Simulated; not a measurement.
# InPF₆: one molecule under many settings

How do the results and run time of InPF₆ respond when the settings are drawn wide?

Program: an electronic-structure code, Gaussian basis. Level of theory: the settings change from run to run. These are calculated values, not measurements.

### 1 The molecule

The geometry comes from an earlier relaxation with PBE0-D4 in a triple-zeta def2 set; it is a stationary point, not always the lowest conformer. In takes a core potential in def2 sets; no spin-orbit term is included.

SMILES `F[P+](F)(F)[In-]([F])([F])[F]`, 8 atoms, charge 0, spin multiplicity 1.

Atoms are counted from 1 here; the program's logs count them from 0.

Bond lengths: F1–P2 1.543 Å, P2–F3 1.543 Å, P2–F4 1.543 Å, P2–In5 2.790 Å, In5–F6 1.935 Å, In5–F7 1.935 Å, In5–F8 1.935 Å. Angles: F1–P2–F3 100.7°, F1–P2–F4 100.7°, F1–P2–In5 117.1°, F3–P2–F4 100.7°, F3–P2–In5 117.3°, F4–P2–In5 117.3°, P2–In5–F6 94.5°, P2–In5–F7 94.9°, P2–In5–F8 94.6°, F6–In5–F7 119.4°, F6–In5–F8 119.3°, F7–In5–F8 119.4°.

### 2 RPA/STO-3G

This run has atoms shaken by 0.15 Å, correlated electrons set to all, high accuracy.

File in.yaml:

```yaml
crystal:
  periodic: [false, false, false]
  atoms:
    - {symbol: F, position_ang: [0.629568, -1.609611, 1.722414]}
    - {symbol: P, position_ang: [0.735378, -0.912712, 0.618341]}
    - {symbol: F, position_ang: [0.708567, -2.169136, -0.756446]}
    - {symbol: F, position_ang: [2.187750, -0.316082, 0.281226]}
    - {symbol: In, position_ang: [-1.481569, 1.278785, -0.377513]}
    - {symbol: F, position_ang: [-0.688967, 2.247677, 1.223159]}
    - {symbol: F, position_ang: [-0.123276, 1.352931, -2.002899]}
    - {symbol: F, position_ang: [-2.508242, 0.234074, -0.243412]}
basis:
  gaussian: {orbitals: STO-3G}
hamiltonian: {xc: {name: HF}}
correlation: {method: rpa, electrons: all}
accuracy: high
```

Launch:

```
$ dft run in.yaml --threads 4 --pin off --events-out ev --progress --plain --max-ram 11315MiB
```

The program printed:

```text
Functional definition: HF
  name "HF"
  cite "Fock, Z. Phys. 61, 126 (1930) doi:10.1007/BF01340294"
  parent pbe
  exchange = exact_x
  correlation = 0
1352 factors; integrals over basis functions are off by at most 5.0e-8 eV
mean field evaluation 1: about -179793.7647 eV, gradient 4.0e1 eV
mean field evaluation 2: about -179794.0300 eV, gradient 4.0e1 eV
mean field evaluation 4: about -179803.8911 eV, gradient 3.0e0 eV
mean field evaluation 8: about -179803.9599 eV, gradient 1.0e-3 eV
mean field -179803.95991773 eV, -6607.6736514752 hartree, gradient 1.6e-8 eV, S^2 0.000000; 0 other end points of the search recorded, 0 dependent functions left out
reference -179803.95991773 eV, -6607.6736514752 hartree; 59, 59 occupied and 7, 7 virtual orbitals, 1352 factors
Total energy: -179809.80264833 eV, -6607.8883678645 hartree
```

Wall time 0.75 s (4 threads of AMD EPYC 9R45, shared host).

### 3 B3LYP/def2-TZVP

Options: charge +1, multiplicity 2, D4 dispersion, the search for lower states set to off.

File in.yaml:

```yaml
crystal:
  periodic: [false, false, false]
  atoms:
    - {symbol: F, position_ang: [0.665662, -1.533606, 1.633459]}
    - {symbol: P, position_ang: [0.797391, -0.842571, 0.260699]}
    - {symbol: F, position_ang: [0.863415, -2.069368, -0.672131]}
    - {symbol: F, position_ang: [2.282349, -0.426043, 0.291148]}
    - {symbol: In, position_ang: [-1.073131, 1.134634, -0.353204]}
    - {symbol: F, position_ang: [-0.602065, 2.259745, 1.149218]}
    - {symbol: F, position_ang: [-0.334705, 1.524263, -2.098784]}
    - {symbol: F, position_ang: [-2.598927, -0.047054, -0.210405]}
basis:
  gaussian: {orbitals: def2-TZVP}
total_charge: 1
magnetization: {spin_polarized: true, initial_magnetization: 1}
hamiltonian: {xc: {name: B3LYP}, dispersion: d4}
scf: {lower_state_search: off}
output: {forces: true}
```

Launched as before.

The program printed:

```text
Functional definition: B3LYP
  name "B3LYP"
  cite "Stephens, Devlin, Chabalowski & Frisch, J. Phys. Chem. 98, 11623 (1994) doi:10.1021/j100096a001"
  cite "Becke, Phys. Rev. A 38, 3098 (1988) doi:10.1103/PhysRevA.38.3098"
  cite "Lee, Yang & Parr, Phys. Rev. B 37, 785 (1988) doi:10.1103/PhysRevB.37.785"
  cite "Vosko, Wilk & Nusair, Can. J. Phys. 58, 1200 (1980) doi:10.1139/p80-159"
  parameter a0 = 0.2
  parameter ax = 0.72
  parameter ac = 0.81
  exchange = (1 - a0 - ax)*slater_x + ax*b88_x + a0*exact_x
  correlation = (1 - ac)*vwn_rpa_c + ac*lyp_c
these checks for a lower state are left out or cut short: stability, starts, cluster_reference, orbital_swaps, neighbouring_geometries, increment
1683 factors; their error is unknown
mean field evaluation 1: about -30743.9251 eV, gradient 8.6e1 eV
mean field evaluation 2: about -30412.4319 eV, gradient 2.6e2 eV
mean field evaluation 4: about -30765.3929 eV, gradient 2.1e1 eV
mean field evaluation 8: about -30766.5195 eV, gradient 5.6e0 eV
mean field evaluation 16: about -30766.7288 eV, gradient 3.6e-2 eV
mean field evaluation 32: about -30766.7288 eV, gradient 2.3e-4 eV
mean field -30766.72878391 eV, -1130.6564283708 hartree, gradient 9.8e-6 eV, S^2 0.757459; 0 other end points of the search recorded, 0 dependent functions left out
the calculation of the forces begins
reference -30766.72906281 eV, -1130.6564386202 hartree; 45, 44 occupied and 228, 229 virtual orbitals, 1683 factors
Total energy: -30767.03048964 eV, -1130.6675158521 hartree
Atom 0 at     0.665662    -1.533606     1.633459 Å, force    -0.613202     0.878139    -0.594654 eV/Å
Atom 1 at     0.797391    -0.842571     0.260699 Å, force     2.444773    -2.587678     0.814867 eV/Å
Atom 2 at     0.863415    -2.069368    -0.672131 Å, force    -0.669629     1.029012     0.041823 eV/Å
Atom 3 at     2.282349    -0.426043     0.291148 Å, force    -1.062095     0.573531    -0.224586 eV/Å
Atom 4 at    -1.073131     1.134634    -0.353204 Å, force    -0.530807     0.568671    -0.194071 eV/Å
Atom 5 at    -0.602065     2.259745     1.149218 Å, force     0.252408     0.035064     0.339984 eV/Å
Atom 6 at    -0.334705     1.524263    -2.098784 Å, force     0.300833    -0.100302    -0.269016 eV/Å
Atom 7 at    -2.598927    -0.047054    -0.210405 Å, force    -0.122280    -0.396437     0.085653 eV/Å
Dipole moment:     0.408955    -0.430302     0.130306 e Å
Checks for a lower state left out: stability, starts, cluster_reference, orbital_swaps, neighbouring_geometries, increment
```

It took 8 s on 4 threads of AMD EPYC 9R45, shared host; peak memory 1.3 GiB.

Largest force 3.652 eV/Å, ⟨S²⟩ 0.757.

### 4 wB97X-V/def2-TZVPD

This run has coordinates scaled by 0.96.

File in.yaml:

```yaml
crystal:
  periodic: [false, false, false]
  atoms:
    - {symbol: F, position_ang: [0.639036, -1.472262, 1.568121]}
    - {symbol: P, position_ang: [0.765496, -0.808868, 0.250271]}
    - {symbol: F, position_ang: [0.828879, -1.986593, -0.645246]}
    - {symbol: F, position_ang: [2.191055, -0.409001, 0.279502]}
    - {symbol: In, position_ang: [-1.030206, 1.089248, -0.339075]}
    - {symbol: F, position_ang: [-0.577983, 2.169355, 1.103249]}
    - {symbol: F, position_ang: [-0.321317, 1.463292, -2.014833]}
    - {symbol: F, position_ang: [-2.494970, -0.045172, -0.201989]}
basis:
  gaussian: {orbitals: def2-TZVPD}
hamiltonian: {xc: {name: wB97X-V}}
output: {forces: true}
```

The command is unchanged.

The program printed:

```text
Functional definition: wB97X-V
  name "wB97X-V"
  cite "Mardirossian & Head-Gordon, Phys. Chem. Chem. Phys. 16, 9904 (2014) doi:10.1039/C3CP54374A"
  cite "Becke, J. Chem. Phys. 107, 8554 (1997) doi:10.1063/1.475007"
  cite "Vydrov & Van Voorhis, J. Chem. Phys. 133, 244103 (2010) doi:10.1063/1.3521275"
  parameter omega = 0.3/bohr
  parameter cx = 0.167
  parameter cx1 = 0.603
  parameter cx2 = 1.194
  parameter css0 = 0.556
  parameter css1 = -0.257
  parameter cos0 = 1.219
  parameter cos1 = -1.850
  parameter b = 6.0
  parameter c = 0.01
  exchange = spin_sum(e_x_unif_sr(omega)*poly(b97_u_x, 1 - cx, cx1, cx2)) + cx*exact_x_sr(omega) + exact_x_lr(omega)
  correlation = spin_sum(e_c_pw_same_spin*poly(b97_u_same, css0, css1))
      + integral(e_c_pw_opposite_spin*poly(b97_u_opposite, cos0, cos1)) + vv10(b, c)
1953 factors; their error is unknown
506 factors; integrals over basis functions are off by at most 2.5e-5 eV
mean field evaluation 1: about -30759.1964 eV, gradient 8.0e1 eV
mean field evaluation 2: about -30755.2872 eV, gradient 1.0e2 eV
mean field evaluation 4: about -30769.0385 eV, gradient 3.1e0 eV
mean field evaluation 8: about -30769.0589 eV, gradient 4.8e-2 eV
mean field evaluation 16: about -30769.1305 eV, gradient 8.7e-5 eV
mean field -30769.13049638 eV, -1130.7446896763 hartree, gradient 8.7e-5 eV, S^2 0.000000; 0 other end points of the search recorded, 0 dependent functions left out
the calculation of the forces begins
reference -30769.13049285 eV, -1130.7446895466 hartree; 45, 45 occupied and 294, 294 virtual orbitals, 1953 factors
Total energy: -30769.13049285 eV, -1130.7446895466 hartree
Atom 0 at     0.639036    -1.472262     1.568121 Å, force    -0.447179    -1.419216     3.080172 eV/Å
Atom 1 at     0.765496    -0.808868     0.250271 Å, force    -2.479055     2.622793    -0.825192 eV/Å
Atom 2 at     0.828879    -1.986593    -0.645246 Å, force     0.003371    -2.639701    -2.174023 eV/Å
Atom 3 at     2.191055    -0.409001     0.279502 Å, force     3.236835     1.104621     0.021144 eV/Å
Atom 4 at    -1.030206     1.089248    -0.339075 Å, force     0.217298    -0.228384     0.068141 eV/Å
Atom 5 at    -0.577983     2.169355     1.103249 Å, force     0.564648     1.491888     1.919543 eV/Å
Atom 6 at    -0.321317     1.463292    -2.014833 Å, force     0.909259     0.544851    -2.259847 eV/Å
Atom 7 at    -2.494970    -0.045172    -0.201989 Å, force    -2.005176    -1.476852     0.170063 eV/Å
Dipole moment:     0.479573    -0.506392     0.156034 e Å
```

Wall time 8 s (4 threads of AMD EPYC 9R45, shared host); peak memory 2 GiB.

Largest force 3.702 eV/Å, dipole 3.43 D.

### 5 revPBE/ANO-RCC-VTZP

This run has D3(BJ) dispersion.

File in.yaml:

```yaml
crystal:
  periodic: [false, false, false]
  atoms:
    - {symbol: F, position_ang: [0.665662, -1.533606, 1.633459]}
    - {symbol: P, position_ang: [0.797391, -0.842571, 0.260699]}
    - {symbol: F, position_ang: [0.863415, -2.069368, -0.672131]}
    - {symbol: F, position_ang: [2.282349, -0.426043, 0.291148]}
    - {symbol: In, position_ang: [-1.073131, 1.134634, -0.353204]}
    - {symbol: F, position_ang: [-0.602065, 2.259745, 1.149218]}
    - {symbol: F, position_ang: [-0.334705, 1.524263, -2.098784]}
    - {symbol: F, position_ang: [-2.598927, -0.047054, -0.210405]}
basis:
  gaussian: {orbitals: ANO-RCC-VTZP}
hamiltonian: {xc: {name: revPBE}, dispersion: d3bj}
output: {forces: true}
```

Launched as before.

The program printed:

```text
Functional definition: revPBE
  name "revPBE"
  cite "Zhang & Yang, Phys. Rev. Lett. 80, 890 (1998) doi:10.1103/PhysRevLett.80.890"
  cite "Perdew, Burke & Ernzerhof, Phys. Rev. Lett. 77, 3865 (1996) doi:10.1103/PhysRevLett.77.3865"
  parameter kappa = 1.245
  parameter beta = 0.06672455060314922
  exchange = pbe_x(kappa = kappa, mu = beta*pi^2/3)
  correlation = pbe_c(beta = beta)
2241 factors; their error is unknown
mean field evaluation 1: about -185645.2115 eV, gradient 9.0e1 eV
mean field evaluation 2: about -185525.5800 eV, gradient 2.8e2 eV
mean field evaluation 4: about -185656.3067 eV, gradient 2.1e1 eV
mean field evaluation 8: about -185656.8717 eV, gradient 3.8e-1 eV
mean field evaluation 16: about -185656.8175 eV, gradient 3.4e-3 eV
mean field -185656.81745719 eV, -6822.7621988410 hartree, gradient 7.9e-5 eV, S^2 0.000000; 0 other end points of the search recorded, 0 dependent functions left out
the calculation of the forces begins
reference -185656.81756046 eV, -6822.7622026360 hartree; 59, 59 occupied and 223, 223 virtual orbitals, 2241 factors
Total energy: -185657.18775220 eV, -6822.7758069317 hartree
Relativity: scalar
Atom 0 at     0.665662    -1.533606     1.633459 Å, force    -0.172906    -0.595726     1.270974 eV/Å
Atom 1 at     0.797391    -0.842571     0.260699 Å, force    -1.028606     1.088649    -0.341788 eV/Å
Atom 2 at     0.863415    -2.069368    -0.672131 Å, force     0.012401    -1.098348    -0.891338 eV/Å
Atom 3 at     2.282349    -0.426043     0.291148 Å, force     1.343128     0.442863     0.012401 eV/Å
Atom 4 at    -1.073131     1.134634    -0.353204 Å, force    -0.024618     0.025158    -0.008984 eV/Å
Atom 5 at    -0.602065     2.259745     1.149218 Å, force     0.189324     0.454902     0.605483 eV/Å
Atom 6 at    -0.334705     1.524263    -2.098784 Å, force     0.297801     0.158347    -0.704466 eV/Å
Atom 7 at    -2.598927    -0.047054    -0.210405 Å, force    -0.616525    -0.475847     0.057718 eV/Å
Dipole moment:     0.443888    -0.468635     0.144195 e Å
```

Wall time 4.2 s (4 threads of AMD EPYC 9R45, shared host); peak memory 0.81 GiB.

Largest force 1.536 eV/Å, dipole 3.18 D.

### 6 PBEsol/def2-TZVPP

This run has charge +1, multiplicity 2, D3(BJ) dispersion.

Changes to in.yaml since step 5:

```diff
@@ -12,4 +12,5 @@
 basis:
-  gaussian: {orbitals: ANO-RCC-VTZP}
-hamiltonian: {xc: {name: revPBE}, dispersion: d3bj}
-output: {forces: true}
+  gaussian: {orbitals: def2-TZVPP}
+total_charge: 1
+magnetization: {spin_polarized: true, initial_magnetization: 1}
+hamiltonian: {xc: {name: PBEsol}, dispersion: d3bj}
```

Launched as before.

The program printed:

```text
Functional definition: PBEsol
  name "PBEsol"
  cite "Perdew et al., Phys. Rev. Lett. 100, 136406 (2008) doi:10.1103/PhysRevLett.100.136406"
  cite "Perdew, Burke & Ernzerhof, Phys. Rev. Lett. 77, 3865 (1996) doi:10.1103/PhysRevLett.77.3865"
  parent pbesol
  exchange = pbesol_x
  correlation = pbesol_c
1611 factors; their error is unknown
mean field evaluation 1: about -30653.9775 eV, gradient 8.7e1 eV
mean field evaluation 2: about -30232.1500 eV, gradient 2.9e2 eV
mean field evaluation 4: about -30670.6927 eV, gradient 4.4e1 eV
mean field evaluation 8: about -30673.1388 eV, gradient 2.7e1 eV
mean field evaluation 16: about -30675.5152 eV, gradient 1.6e1 eV
mean field evaluation 32: about -30677.1046 eV, gradient 6.2e-5 eV
mean field evaluation 64: about -30677.0732 eV, gradient 1.3e0 eV
mean field evaluation 96: about -30676.6991 eV, gradient 2.8e0 eV
mean field evaluation 128: about -30677.1046 eV, gradient 2.8e-6 eV
mean field evaluation 160: about -30677.0724 eV, gradient 1.2e0 eV
mean field evaluation 192: about -30677.1019 eV, gradient 2.3e-1 eV
mean field -30677.10459305 eV, -1127.3628001061 hartree, gradient 3.2e-6 eV, S^2 0.752096; 20 other end points of the search recorded, 0 dependent functions left out
reference -30677.10464827 eV, -1127.3628021356 hartree; 45, 44 occupied and 233, 234 virtual orbitals, 1611 factors
Total energy: -30677.18204235 eV, -1127.3656463157 hartree
```

Run time: 27 s. Hardware: 4 threads of AMD EPYC 9R45, shared host; peak memory 1 GiB.

⟨S²⟩ 0.752.

### 7 r2SCAN/STO-3G

Set apart from the defaults: D3(BJ) with three-body dispersion.

Changes to in.yaml since step 6:

```diff
@@ -12,5 +12,3 @@
 basis:
-  gaussian: {orbitals: def2-TZVPP}
-total_charge: 1
-magnetization: {spin_polarized: true, initial_magnetization: 1}
-hamiltonian: {xc: {name: PBEsol}, dispersion: d3bj}
+  gaussian: {orbitals: STO-3G}
+hamiltonian: {xc: {name: r2SCAN}, dispersion: d3bjatm}
```

Launched as before.

The program printed:

```text
Functional definition: r2SCAN
  name "r2SCAN"
  cite "Furness, Kaplan, Ning, Perdew & Sun, J. Phys. Chem. Lett. 11, 8208 (2020) doi:10.1021/acs.jpclett.0c02405"
  cite "Furness, Kaplan, Ning, Perdew & Sun, J. Phys. Chem. Lett. 11, 9248 (2020) doi:10.1021/acs.jpclett.0c03077"
  parent r2scan
  parameter k0 = 0.174
  parameter k1 = 0.065
  parameter a1 = 4.9479
  exchange = r2scan_x(k0 = k0, k1 = k1, a1 = a1)
  correlation = r2scan_c
908 factors; integrals over basis functions are off by at most 3.3e-5 eV
mean field evaluation 1: about -179934.5344 eV, gradient 4.0e1 eV
mean field evaluation 2: about -179919.4798 eV, gradient 7.5e1 eV
mean field evaluation 4: about -179941.6420 eV, gradient 3.5e0 eV
mean field evaluation 8: about -179941.5617 eV, gradient 3.5e-1 eV
mean field evaluation 16: about -179941.5623 eV, gradient 4.2e-5 eV
mean field -179941.56228011 eV, -6612.7304450226 hartree, gradient 4.2e-5 eV, S^2 0.000000; 0 other end points of the search recorded, 0 dependent functions left out
reference -179941.56228420 eV, -6612.7304451726 hartree; 59, 59 occupied and 7, 7 virtual orbitals, 908 factors
Total energy: -179941.60953044 eV, -6612.7321814400 hartree
```

Wall time 0.65 s (4 threads of AMD EPYC 9R45, shared host).

### 8 PBE/ANO-RCC-VTZP

Changes to in.yaml since step 7:

```diff
@@ -12,3 +12,4 @@
 basis:
-  gaussian: {orbitals: STO-3G}
-hamiltonian: {xc: {name: r2SCAN}, dispersion: d3bjatm}
+  gaussian: {orbitals: ANO-RCC-VTZP}
+hamiltonian: {xc: {name: PBE}}
+output: {forces: true}
```

The command is unchanged.

The program printed:

```text
Functional definition: PBE
  name "PBE"
  cite "Perdew, Burke & Ernzerhof, Phys. Rev. Lett. 77, 3865 (1996) doi:10.1103/PhysRevLett.77.3865"
  parent pbe
  parameter kappa = 0.804
  parameter beta = 0.06672455060314922
  exchange = pbe_x(kappa = kappa, mu = beta*pi^2/3)
  correlation = pbe_c(beta = beta)
2241 factors; their error is unknown
mean field evaluation 1: about -185626.5796 eV, gradient 9.0e1 eV
mean field evaluation 2: about -185504.9303 eV, gradient 2.8e2 eV
mean field evaluation 4: about -185637.6747 eV, gradient 2.1e1 eV
mean field evaluation 8: about -185638.2561 eV, gradient 3.9e-1 eV
mean field evaluation 16: about -185638.2021 eV, gradient 3.4e-3 eV
mean field -185638.20211365 eV, -6822.0780975840 hartree, gradient 6.5e-5 eV, S^2 0.000000; 0 other end points of the search recorded, 0 dependent functions left out
the calculation of the forces begins
reference -185638.20219600 eV, -6822.0781006102 hartree; 59, 59 occupied and 223, 223 virtual orbitals, 2241 factors
Total energy: -185638.20219600 eV, -6822.0781006102 hartree
Relativity: scalar
Atom 0 at     0.665662    -1.533606     1.633459 Å, force    -0.127353    -0.507864     1.054067 eV/Å
Atom 1 at     0.797391    -0.842571     0.260699 Å, force    -0.899498     0.951959    -0.298794 eV/Å
Atom 2 at     0.863415    -2.069368    -0.672131 Å, force     0.025546    -0.922683    -0.730588 eV/Å
Atom 3 at     2.282349    -0.426043     0.291148 Å, force     1.123826     0.349281     0.015349 eV/Å
Atom 4 at    -1.073131     1.134634    -0.353204 Å, force    -0.019675     0.019890    -0.007316 eV/Å
Atom 5 at    -0.602065     2.259745     1.149218 Å, force     0.140456     0.343897     0.454385 eV/Å
Atom 6 at    -0.334705     1.524263    -2.098784 Å, force     0.221971     0.121145    -0.529967 eV/Å
Atom 7 at    -2.598927    -0.047054    -0.210405 Å, force    -0.465273    -0.355625     0.042863 eV/Å
Dipole moment:     0.444325    -0.469093     0.144322 e Å
```

Run time: 4.2 s. Hardware: 4 threads of AMD EPYC 9R45, shared host; peak memory 0.83 GiB.

Largest force 1.343 eV/Å, dipole 3.18 D.

### 9 All runs side by side

```tsv
level	charge	multiplicity	geometry	functions	energy (eV)	time
RPA/STO-3G	0	1	shaken	66	-179809.803	0.75 s
B3LYP/def2-TZVP	1	2	relaxed	273	-30767.030	8 s
wB97X-V/def2-TZVPD	0	1	scaled	339	-30769.130	8 s
revPBE/ANO-RCC-VTZP	0	1	relaxed	282	-185657.188	4.2 s
PBEsol/def2-TZVPP	1	2	relaxed	278	-30677.182	27 s
r2SCAN/STO-3G	0	1	relaxed	66	-179941.610	0.65 s
PBE/ANO-RCC-VTZP	0	1	relaxed	282	-185638.202	4.2 s
```

### 10 What came out

| quantity | value |
| --- | --- |
| runs | 7 |
| quickest | r2SCAN/STO-3G, 0.65 s |
| slowest | PBEsol/def2-TZVPP, 27 s |
| spread of total energies, same state and geometry | 5715.6 eV |
| dipole, same state and geometry | 3.18 to 3.18 D |

In words: Run time spans a factor of 42, from r2SCAN/STO-3G to PBEsol/def2-TZVPP. The jobs differ in tasks and options as well as level. Some of these runs are scalar-relativistic and others not, which shifts the totals of all-electron atoms past neon by several eV an atom and more; core potentials, where a basis has them, take the core out of the total altogether. At the PBE0-D4/def2-TZVP geometry and in the same state, the sound runs without point charges leave forces up to 1.54 eV/Å (revPBE/ANO-RCC-VTZP), against 3.7 eV/Å where the atoms were moved.
